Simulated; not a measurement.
# SiC (Moissanite 6O SiC): field gradients as cell or settings change, part 2 of 3

More tests of how the quadrupolar parameters of SiC (Moissanite 6O SiC) respond to changes of cell, atoms or settings. The cell is a measured structure from the Crystallography Open Database (COD). Its positions were relaxed in an earlier run. Planned: z stretched by +2 %, ions relaxed; z stretched by +3 %, ions relaxed; functional LDA at the relaxed positions; functional PBEsol at the relaxed positions.

DFT, PBE, plane-wave PAW, default files, scalar-relativistic, frozen cores, as far as a step names no other. Earlier steps stand in the parts before.

**3. Z stretched by +3 %, ions relaxed**

input.yaml

```yaml
crystal:
  lattice:
    - [1.5389, -2.6675, 0.0]
    - [1.5389, 2.6675, 0.0]
    - [0.0, 0.0, 15.575557]
  atoms:
    - { symbol: Si, position: [0.1666621198, 0.8333378802, 0.857721671] }
    - { symbol: Si, position: [0.8333378802, 0.1666621198, 0.357721671] }
    - { symbol: Si, position: [0.5001149755, 0.4998850245, 0.5245068537] }
    - { symbol: Si, position: [0.4998850245, 0.5001149755, 0.0245068537] }
    - { symbol: Si, position: [0.8334421547, 0.1665578453, 0.6912250793] }
    - { symbol: Si, position: [0.1665578453, 0.8334421547, 0.1912250793] }
    - { symbol: C, position: [0.5001801521, 0.4998198479, 0.6498133104] }
    - { symbol: C, position: [0.4998198479, 0.5001801521, 0.1498133104] }
    - { symbol: C, position: [0.1666200546, 0.8333799454, 0.9826819004] }
    - { symbol: C, position: [0.8333799454, 0.1666200546, 0.4826819004] }
    - { symbol: C, position: [0.8333970485, 0.1666029515, 0.8161911851] }
    - { symbol: C, position: [0.1666029515, 0.8333970485, 0.3161911851] }
kpoints:
  mp_grid: { grid: [16, 16, 3] }
scf:
  occupations: { method: fermi_dirac, width: 0.02 }
hamiltonian:
  xc: pbe
  pseudopotentials: { kind: paw, frozen_core: stored }
output:
  forces: true
  stress: true
  populations: true
  efg: {}
relax:
  f_tol: 0.02
  max_steps: 60
```

Command:

```bash
$ dft run input.yaml --threads 4 --pin off --max-ram 8192MiB --backend cpu --events-out ev --progress --plain --runs-dir out
```

Log:

```text
Warning: output.stress: scf.convergence.dr2_threshold = 1e-7 eV (the SCF's general default) is looser than the 1.2e-9 eV advised for a printed stress (1e-10 eV for each atom of the cell: 12). What an SCF threshold leaves in a stress goes as its square root, and in the free energy as the threshold itself, and one threshold admits the most on a small cell: of the crystals measured, under no hybrid functional and no lock of the moments, on runs that ended without the residual-converged pass, on stresses that held no estimate of that error, the worst erred by over 100 MPa in a component at 1e-7 eV an atom and by under 5 at 1e-10. Every solve of this run answers to scf.convergence.dr2_threshold, and the tensor of one is reported: a single SCF on the reported geometry and on this run's grids (its basis.xc_grid and basis.ecutrho_ratio typed), with scf.convergence.dr2_threshold at 1.2e-9 eV or tighter, prints it and tightens no other solve. Else set scf.convergence.dr2_threshold to 1.2e-9 eV or tighter. The threshold is an SCF's pass mark: one that does not reach it within its budget of iterations ends unconverged, or closes short of it on a stop that the run arms, and scf.convergence.dr2_threshold's page says what that costs each kind of run
Warning: RAYON_NUM_THREADS=4 ignored (pool sized by the plan → 4); use --threads N
Engine: dft, x86_64-unknown-linux-gnu
Pseudopotentials: kind: paw
Pseudopotential: Si, paw, valence charge 4, recommended cutoff 420 eV (normal), Si.paw
Pseudopotential: C, paw, valence charge 4, recommended cutoff 420 eV (normal), C.paw
Functional definition: PBE
  parameter kappa = 0.804
  parameter beta = 0.06672455060314922
  exchange = pbe_x(kappa = kappa, mu = beta*pi^2/3)
  correlation = pbe_c(beta = beta)
Crystal: 12 atoms, lattice volume = 127.876 Å³
Basis set: ecut = 420 eV, 2489 PW (Γ), exchange–correlation on 48×48×216 points (8 copies of the dense FFT grid, shifted against one another)
Bands: 36, of which v1, the nominal top of the filled ones, is band 24 counted from 1 (23 counted from 0)
Symmetry: 4 space group operations
Space group: Cmc21 (ITA 36), of the structure as read, at distance tolerance 5.0e-5 Å
k-points: 146 of 768 (time reversal used)
Non-local potential: Si, projectors of the file, l = 0: 2, l = 1: 2, l = 2: 2
Non-local potential: C, projectors of the file, l = 0: 2, l = 1: 2, l = 2: 1
PAW form: soft (Blöchl's): semilocal exchange-correlation on the pseudo side does not see the compensation charge
PAW one-centre angular grid: Si, 110 points (default); XC on 64 Gauss nodes
PAW one-centre angular grid: C, 110 points (default); XC on 64 Gauss nodes
Initial density: superposition of atomic densities (neutral atoms: chi_scale 0, normalization atom), corrected by the library's trained network
Initial wavefunctions: pseudopotential atomic-orbital guess
Functional: x = pbe(κ = 0.804, μ = 0.2195149727645171), c = pbe(β = 0.06672455060314922)
SCF iter   1: F=—  HF=-5322.828353 eV  |F-HF|=—  |Δ(HF+E_count)|=         —  Δρ=2.86e-3  dr2=1.15e-2  ethr=1.77e-3  ⟨swp⟩=6.8  Hψ=26978  notcnv=0  defer=67
preconditioner: auto → none  [insulator: Δε(μ)=1.912 eV  Ē_g=11.705 eV  σ=0.020 eV  W_gap=1.00  n_scr=10 (ndim 8)  ℏωp=22.8 eV  f_vac=0.000  D(μ)=0.00/eV (n_scr^D=0)  ε∞_Penn≈4.8]
SCF iter   2: F=—  HF=-5322.827756 eV  |F-HF|=—  |Δ(HF+E_count)|=   5.97e-4  Δρ=7.12e-4  dr2=3.16e-4  ethr=2.39e-5  ⟨swp⟩=2.4  Hψ=10436  notcnv=0  defer=970
SCF iter   3: F=—  HF=-5322.828128 eV  |F-HF|=—  |Δ(HF+E_count)|=   3.72e-4  Δρ=2.94e-4  dr2=4.74e-5  ethr=6.58e-7  ⟨swp⟩=2.4  Hψ=7938  notcnv=0  defer=970
SCF iter   4: F=—  HF=-5322.828220 eV  |F-HF|=—  |Δ(HF+E_count)|=   9.17e-5  Δρ=5.19e-5  dr2=1.06e-5  ethr=9.88e-8  ⟨swp⟩=2.0  Hψ=7731  notcnv=0  defer=970
iter 5 did not close the SCF: its close was put off for the readings that it lacked (scf_convergence_deferred on its scf_iter line)
SCF iter   5: F=-5322.828219 eV  HF=-5322.828219 eV  |F-HF|=2.85e-7  |Δ(HF+E_count)|=   8.03e-7  Δρ=1.50e-5  dr2=1.65e-7  ethr=2.21e-8  ⟨swp⟩=2.1  Hψ=6661  notcnv=0  defer=970
SCF iter   6: F=-5322.828219 eV  HF=-5322.828219 eV  |F-HF|=2.78e-9  |Δ(HF+E_count)|=   3.35e-7  Δρ=2.79e-6  dr2=7.86e-9  ethr=3.44e-10  ⟨swp⟩=1.0  Hψ=13573  notcnv=0
SCF 1 converged in 6 iterations: F = -5322.828219 eV  dr2 = 7.86e-9
relax step   1: F+E_penalty+E_count = -5322.82821909 eV  Δ(F+E_penalty+E_count) = +0.000e0 eV  max|allowed force component| = 2.046e-1 eV/Å  Δτ_max = 0.0000 Å  (6 SCF iters, dr2 threshold 1.00e-5 eV, accepted)
Initial density: handed on by an earlier stage of this run
Initial wavefunctions: those handed on with the density
iter 1 solved again at ethr=5.50e-7 eV; its pass at ethr=3.10e-3 eV (dr2=2.64e-4 eV) is discarded
SCF iter   1: F=—  HF=-5322.832314 eV  |F-HF|=—  |Δ(HF+E_count)|=         —  Δρ=4.97e-4  dr2=2.85e-4  ethr=5.50e-7  ⟨swp⟩=2.6  Hψ=16656  notcnv=0  defer=973
preconditioner: auto → none  [insulator: Δε(μ)=1.923 eV  Ē_g=11.716 eV  σ=0.020 eV  W_gap=1.00  n_scr=10 (ndim 8)  ℏωp=22.8 eV  f_vac=0.000  D(μ)=0.00/eV (n_scr^D=0)  ε∞_Penn≈4.8]
SCF iter   2: F=—  HF=-5322.832278 eV  |F-HF|=—  |Δ(HF+E_count)|=   3.67e-5  Δρ=1.57e-4  dr2=2.01e-5  ethr=5.50e-7  ⟨swp⟩=2.5  Hψ=7431  notcnv=0  defer=973
iter 3 did not close the SCF: its close was put off for the readings that it lacked (scf_convergence_deferred on its scf_iter line)
SCF iter   3: F=-5322.832274 eV  HF=-5322.832274 eV  |F-HF|=3.78e-8  |Δ(HF+E_count)|=   3.99e-6  Δρ=3.76e-5  dr2=9.27e-7  ethr=4.19e-8  ⟨swp⟩=2.5  Hψ=7354  notcnv=0  defer=973
iter 4 did not close the SCF: its close was put off for the readings that it lacked (scf_convergence_deferred on its scf_iter line)
SCF iter   4: F=-5322.832274 eV  HF=-5322.832274 eV  |F-HF|=3.89e-7  |Δ(HF+E_count)|=   2.31e-7  Δρ=1.02e-5  dr2=4.59e-7  ethr=1.93e-9  ⟨swp⟩=2.0  Hψ=6943  notcnv=0  defer=973
iter 5 did not close the SCF: its close was put off for the readings that it lacked (scf_convergence_deferred on its scf_iter line)
SCF iter   5: F=-5322.832274 eV  HF=-5322.832274 eV  |F-HF|=1.27e-10  |Δ(HF+E_count)|=   1.02e-7  Δρ=1.01e-6  dr2=9.25e-10  ethr=9.56e-10  ⟨swp⟩=2.1  Hψ=6585  notcnv=0  defer=973
SCF iter   6: F=-5322.832274 eV  HF=-5322.832274 eV  |F-HF|=5.46e-12  |Δ(HF+E_count)|=  7.09e-11  Δρ=3.28e-7  dr2=7.84e-11  ethr=1.93e-12  ⟨swp⟩=1.0  Hψ=13629  notcnv=0
SCF 2 converged in 6 iterations: F = -5322.832274 eV  dr2 = 7.84e-11
relax step   2: F+E_penalty+E_count = -5322.83227382 eV  Δ(F+E_penalty+E_count) = -4.055e-3 eV  max|allowed force component| = 1.275e-1 eV/Å  Δτ_max = 0.0026 Å  (6 SCF iters, dr2 threshold 2.62e-6 eV, accepted)
SCF iter   1: F=—  HF=-5322.835325 eV  |F-HF|=—  |Δ(HF+E_count)|=         —  Δρ=8.75e-4  dr2=8.81e-4  ethr=1.81e-5  ⟨swp⟩=3.0  Hψ=13293  notcnv=0  defer=988
preconditioner: auto → none  [insulator: Δε(μ)=1.893 eV  Ē_g=11.715 eV  σ=0.020 eV  W_gap=1.00  n_scr=10 (ndim 8)  ℏωp=22.8 eV  f_vac=0.000  D(μ)=0.00/eV (n_scr^D=0)  ε∞_Penn≈4.8]
SCF iter   2: F=—  HF=-5322.835110 eV  |F-HF|=—  |Δ(HF+E_count)|=   2.15e-4  Δρ=2.77e-4  dr2=6.24e-5  ethr=1.83e-6  ⟨swp⟩=2.1  Hψ=9603  notcnv=0  defer=984
SCF iter   3: F=—  HF=-5322.835097 eV  |F-HF|=—  |Δ(HF+E_count)|=   1.30e-5  Δρ=6.38e-5  dr2=2.22e-6  ethr=1.30e-7  ⟨swp⟩=2.5  Hψ=7296  notcnv=0  defer=984
iter 4 did not close the SCF: its close was put off for the readings that it lacked (scf_convergence_deferred on its scf_iter line)
SCF iter   4: F=-5322.835097 eV  HF=-5322.835097 eV  |F-HF|=6.71e-7  |Δ(HF+E_count)|=   6.48e-7  Δρ=1.11e-5  dr2=7.51e-7  ethr=4.62e-9  ⟨swp⟩=2.1  Hψ=6819  notcnv=0  defer=984
iter 5 did not close the SCF: its close was put off for the readings that it lacked (scf_convergence_deferred on its scf_iter line)
SCF iter   5: F=-5322.835097 eV  HF=-5322.835097 eV  |F-HF|=3.37e-10  |Δ(HF+E_count)|=   1.83e-7  Δρ=1.56e-6  dr2=1.54e-9  ethr=1.57e-9  ⟨swp⟩=2.0  Hψ=6650  notcnv=0  defer=984
SCF iter   6: F=-5322.835097 eV  HF=-5322.835097 eV  |F-HF|=1.91e-11  |Δ(HF+E_count)|=  4.60e-10  Δρ=3.88e-7  dr2=9.58e-11  ethr=3.20e-12  ⟨swp⟩=1.0  Hψ=13646  notcnv=0
SCF 3 converged in 6 iterations: F = -5322.835097 eV  dr2 = 9.58e-11
relax step   3: F+E_penalty+E_count = -5322.83509730 eV  Δ(F+E_penalty+E_count) = -2.823e-3 eV  max|allowed force component| = 1.297e-3 eV/Å  Δτ_max = 0.0040 Å  (6 SCF iters, dr2 threshold 1.02e-6 eV, accepted)
iter 1 solved again at ethr=2.62e-11 eV; its pass at ethr=3.10e-3 eV (dr2=1.26e-8 eV) is discarded
SCF iter   1: F=—  HF=-5322.834979 eV  |F-HF|=—  |Δ(HF+E_count)|=         —  Δρ=4.90e-6  dr2=1.54e-8  ethr=2.62e-11  ⟨swp⟩=2.0  Hψ=17429  notcnv=0  defer=984
preconditioner: auto → none  [insulator: Δε(μ)=1.895 eV  Ē_g=11.716 eV  σ=0.020 eV  W_gap=1.00  n_scr=10 (ndim 8)  ℏωp=22.8 eV  f_vac=0.000  D(μ)=0.00/eV (n_scr^D=0)  ε∞_Penn≈4.8]
SCF iter   2: F=—  HF=-5322.835097 eV  |F-HF|=—  |Δ(HF+E_count)|=   1.18e-4  Δρ=2.78e-6  dr2=6.56e-9  ethr=2.62e-11  ⟨swp⟩=2.0  Hψ=18757  notcnv=0
iter 3 did not close the SCF: its close was put off for the readings that it lacked (scf_convergence_deferred on its scf_iter line)
SCF iter   3: F=-5322.835097 eV  HF=-5322.835097 eV  |F-HF|=6.01e-10  |Δ(HF+E_count)|=  9.34e-10  Δρ=1.74e-6  dr2=2.23e-9  ethr=1.37e-11  ⟨swp⟩=1.0  Hψ=4272  notcnv=0  defer=984
iter 4 did not close the SCF: its close was put off for the readings that it lacked (scf_convergence_deferred on its scf_iter line)
SCF iter   4: F=-5322.835097 eV  HF=-5322.835097 eV  |F-HF|=1.27e-10  |Δ(HF+E_count)|=  2.11e-10  Δρ=1.05e-6  dr2=7.34e-10  ethr=4.65e-12  ⟨swp⟩=1.0  Hψ=4364  notcnv=0  defer=984
iter 5 did not close the SCF: its close was put off for the readings that it lacked (scf_convergence_deferred on its scf_iter line)
SCF iter   5: F=-5322.835097 eV  HF=-5322.835097 eV  |F-HF|=5.46e-12  |Δ(HF+E_count)|=  1.55e-11  Δρ=3.87e-7  dr2=8.85e-11  ethr=1.53e-12  ⟨swp⟩=2.0  Hψ=7540  notcnv=0  defer=984
SCF iter   6: F=-5322.835097 eV  HF=-5322.835097 eV  |F-HF|=7.28e-12  |Δ(HF+E_count)|=  7.28e-12  Δρ=2.00e-7  dr2=2.72e-11  ethr=1.00e-12  ⟨swp⟩=1.0  Hψ=10112  notcnv=0
SCF 4 converged in 6 iterations: F = -5322.835097 eV  dr2 = 2.72e-11
relax step   4: F+E_penalty+E_count = -5322.83509730 eV  Δ(F+E_penalty+E_count) = -2.728e-11 eV  max|allowed force component| = 1.301e-3 eV/Å  Δτ_max = 0.0000 Å  (6 SCF iters, accepted)
NSCF: frozen V_eff on 146 k-points
the band table was solved once a step of the walk had ended and its energy, with any forces and stress, was formed, with the checks that follow a solve (29045 applications of the Hamiltonian). They found nothing against the state; the energy, forces and stress were not computed again (output.eigenvalues in the input reference)
SCF converged after 6 iterations
Free energy (F): -5322.835097 eV
Harris-Foulkes:  -5322.835097 eV  (|F-HF|=7.28e-12)
Internal energy: -5322.835097 eV  (E = F + TS)
E sigma→0 (E₀):  -5322.835097 eV
Fermi energy:    10.189421 eV
--- Per-component energies (eV) ---
  E_band       = 158.188709
  E_kinetic    = 804.837368
  E_local      = -638.736977  (includes V_loc(G=0)·N_el)
  E_nonlocal   = 308.969906
  E_hartree    = 194.838519
  E_xc         = -629.900586
  E_vxc        = -652.158661  (∫ρ·V_xc dr)
  E_paw        = -3671.698235  (= ΣΔE_a)
  E_vpaw       = -54.400015  (= ΣTr[D̂ρ^β])
  E_aug_tail   = 0.000072  (compensation charges beyond the density's cutoff)
  E_ewald      = -1691.145165
  E_smearing   = -0.000000  (= −TS)
  E_closure    = 0.000000  (closes the sum)
  Σ components = -5322.835097   (vs F -5322.835097, Δ=0.00e0)
--- Forces (eV/Å), atoms counted from 1 ---
  atom   1  Si     0.00000000    -0.00001005     0.00130169
  atom   2  Si     0.00000000     0.00001005     0.00130169
  atom   3  Si     0.00000000    -0.00001689    -0.00080523
  atom   4  Si     0.00000000     0.00001689    -0.00080523
  atom   5  Si     0.00000000    -0.00000527     0.00065705
  atom   6  Si     0.00000000     0.00000527     0.00065705
  atom   7  C      0.00000000    -0.00002601    -0.00076839
  atom   8  C      0.00000000     0.00002601    -0.00076839
  atom   9  C      0.00000000     0.00000018     0.00059139
  atom  10  C      0.00000000    -0.00000018     0.00059139
  atom  11  C      0.00000000     0.00001286    -0.00097303
  atom  12  C      0.00000000    -0.00001286    -0.00097303
  max |Σ_I F_I| component: 6.97e-6 eV/Å
--- Stress (GPa, compression-positive) ---
        2.014532       0.000000       0.000000
        0.000000       1.720648       0.000000
        0.000000       0.000000     -12.513946
  P = ⅓ Tr σ = -2.9263 GPa (-29.263 kbar)
--- PAW observables at the nuclei: V_zz in 10²¹ V/m², potentials from the cell's mean, atoms counted from 1 ---
  atom   1  Si V_zz =    +0.761614   η = 0.0065   by run symmetry: allowed
            electrostatic potential = -1361.595873 V   contact ρ = none
  atom   2  Si V_zz =    +0.761614   η = 0.0065   by run symmetry: allowed
            electrostatic potential = -1361.595873 V   contact ρ = none
  atom   3  Si V_zz =    +0.574554   η = 0.0085   by run symmetry: allowed
            electrostatic potential = -1361.557607 V   contact ρ = none
  atom   4  Si V_zz =    +0.574554   η = 0.0085   by run symmetry: allowed
            electrostatic potential = -1361.557607 V   contact ρ = none
  atom   5  Si V_zz =    +0.783682   η = 0.0062   by run symmetry: allowed
            electrostatic potential = -1361.608272 V   contact ρ = none
  atom   6  Si V_zz =    +0.783682   η = 0.0062   by run symmetry: allowed
            electrostatic potential = -1361.608272 V   contact ρ = none
  atom   7  C  V_zz =    +0.634311   η = 0.0225   by run symmetry: allowed
            electrostatic potential = -418.100688 V   contact ρ = none
  atom   8  C  V_zz =    +0.634311   η = 0.0225   by run symmetry: allowed
            electrostatic potential = -418.100688 V   contact ρ = none
  atom   9  C  V_zz =    +0.509899   η = 0.0274   by run symmetry: allowed
            electrostatic potential = -418.039621 V   contact ρ = none
  atom  10  C  V_zz =    +0.509899   η = 0.0274   by run symmetry: allowed
            electrostatic potential = -418.039621 V   contact ρ = none
  atom  11  C  V_zz =    +0.484131   η = 0.0286   by run symmetry: allowed
            electrostatic potential = -418.086202 V   contact ρ = none
  atom  12  C  V_zz =    +0.484131   η = 0.0286   by run symmetry: allowed
            electrostatic potential = -418.086202 V   contact ρ = none
--- Band table (eV; the first three rows and the last of 146) ---
  k-point 0: bands = ["-6.0696", "-5.5813", "-5.5548", "-4.1720", "-4.1472", "-2.8286", "0.6509", "2.8053", "2.8373", "6.4874", "6.5083", "8.2142", "8.2227", "8.3887", "8.3967", "8.4759", "8.4841", "8.9018", "8.9090", "8.9365", "8.9723", "8.9795", "9.2396", "9.2461", "14.5254", "14.5999", "14.7723", "15.0613", "15.5207", "15.8738", "16.1600", "16.1704", "16.2773", "16.3682", "16.3787", "16.5952"]
  k-point 1: bands = ["-6.0134", "-5.8455", "-5.1865", "-4.7109", "-3.5745", "-3.0579", "0.9750", "1.7739", "4.0012", "5.2474", "7.6618", "8.2386", "8.2470", "8.3087", "8.3170", "8.5697", "8.5904", "8.5982", "8.7586", "8.7661", "9.0953", "9.1022", "9.2012", "9.2078", "14.5529", "14.6170", "14.9918", "15.1855", "15.3650", "15.7349", "16.0595", "16.2010", "16.2104", "16.2114", "16.3015", "16.3120"]
  k-point 2: bands = ["-6.0017", "-5.5142", "-5.4875", "-4.1079", "-4.0831", "-2.7699", "0.7131", "2.8529", "2.8852", "6.4847", "6.5079", "7.8186", "8.0335", "8.0795", "8.1192", "8.2849", "8.3574", "8.6258", "8.7022", "8.8474", "8.9037", "8.9079", "8.9739", "9.2092", "14.7260", "14.7551", "14.9633", "15.2257", "15.6352", "15.8010", "16.0108", "16.0797", "16.3095", "16.3174", "16.4415", "16.4703"]
  k-point 145: bands = ["-2.6029", "-2.5312", "-2.1855", "-1.9842", "-1.4934", "-1.3099", "0.8688", "0.9810", "1.5855", "1.6948", "2.0846", "2.2550", "4.8311", "4.9334", "5.7802", "5.7915", "6.2067", "6.3325", "6.8058", "7.1222", "7.1742", "7.4216", "7.7639", "7.9865", "11.1613", "11.3234", "12.5561", "12.7103", "13.6921", "13.9671", "14.2062", "14.5494", "15.5196", "15.7400", "16.2879", "16.5070"]
--- Relaxed structure (4 steps of the walk, 4 accepted, 0 SCFs on fresh bases) ---
  F+E_penalty+E_count = -5322.83509730 eV   max|allowed force component| = 1.301e-3 eV/Å
  atoms:
    - { symbol: Si, position: [0.16665990118157786, 0.8333400988184221, 0.858126862628096] }
    - { symbol: Si, position: [0.8333400988184221, 0.16665990118157786, 0.358126862628096] }
    - { symbol: Si, position: [0.5001133947080602, 0.4998866052919398, 0.5248364900165751] }
    - { symbol: Si, position: [0.4998866052919398, 0.5001133947080602, 0.024836490016574984] }
    - { symbol: Si, position: [0.8334322397794648, 0.1665677602205352, 0.6916318907146307] }
    - { symbol: Si, position: [0.1665677602205352, 0.8334322397794648, 0.19163189071463085] }
    - { symbol: C, position: [0.5001663328482019, 0.49983366715179806, 0.649407858165437] }
    - { symbol: C, position: [0.49983366715179806, 0.5001663328482019, 0.14940785816543703] }
    - { symbol: C, position: [0.16661830318401732, 0.8333816968159826, 0.9823134730519576] }
    - { symbol: C, position: [0.8333816968159826, 0.16661830318401732, 0.4823134730519576] }
    - { symbol: C, position: [0.8333921685656336, 0.16660783143436647, 0.8158234253233032] }
    - { symbol: C, position: [0.16660783143436647, 0.8333921685656336, 0.31582342532330315] }
--- Löwdin populations: 12 sites ---
  site symbol       q [e]
     0     Si      2.9647
     1     Si      2.9647
     2     Si      2.9662
     3     Si      2.9662
     4     Si      2.9549
     5     Si      2.9549
     6      C      4.9678
     7      C      4.9678
     8      C      4.9598
     9      C      4.9598
    10      C      4.9577
    11      C      4.9577
  spilling = 0.009536 (of n_electrons = 48.000000)
```

It took 46 s on 4 threads of Intel Xeon Platinum 8488C (Sapphire Rapids), shared host; peak memory 0.91 GiB.

Relaxation path:

```
step  energy change (eV)  largest force component (eV/Å)
   1              0.0000                           0.205
   2             -0.0041                           0.127
   3             -0.0069                           0.001
   4             -0.0069                           0.001
```

Largest displacement: 0.006 Å (atom 6 and its like, Si); mean 0.006 Å.

The run ends with gap on the mesh 1.90 eV, largest force 0.001 eV/Å, pressure -2.9 GPa.

What changed since step 2 (V_zz in 10²¹ V/m²):

```
site   atoms  V_zz, step 2  V_zz, step 3  η, step 2  η, step 3
 Si1    1, 2          0.56          0.76       0.01       0.01
 Si3    3, 4          0.35          0.57       0.01       0.01
 Si5    5, 6          0.59          0.78       0.01       0.01
  C7    7, 8          0.50          0.63       0.03       0.02
  C9   9, 10          0.36          0.51       0.04       0.03
 C11  11, 12          0.33          0.48       0.04       0.03
```

The sizes of the gradients above 0.15 moved by 38 % in the median, 63 % at the site that moves most (small gradients counted from 0.15; Si3, 0.35 to 0.57). With rigid cores the core electrons don't respond to the crystal's field.

(Part 2 of 3 ends here.)
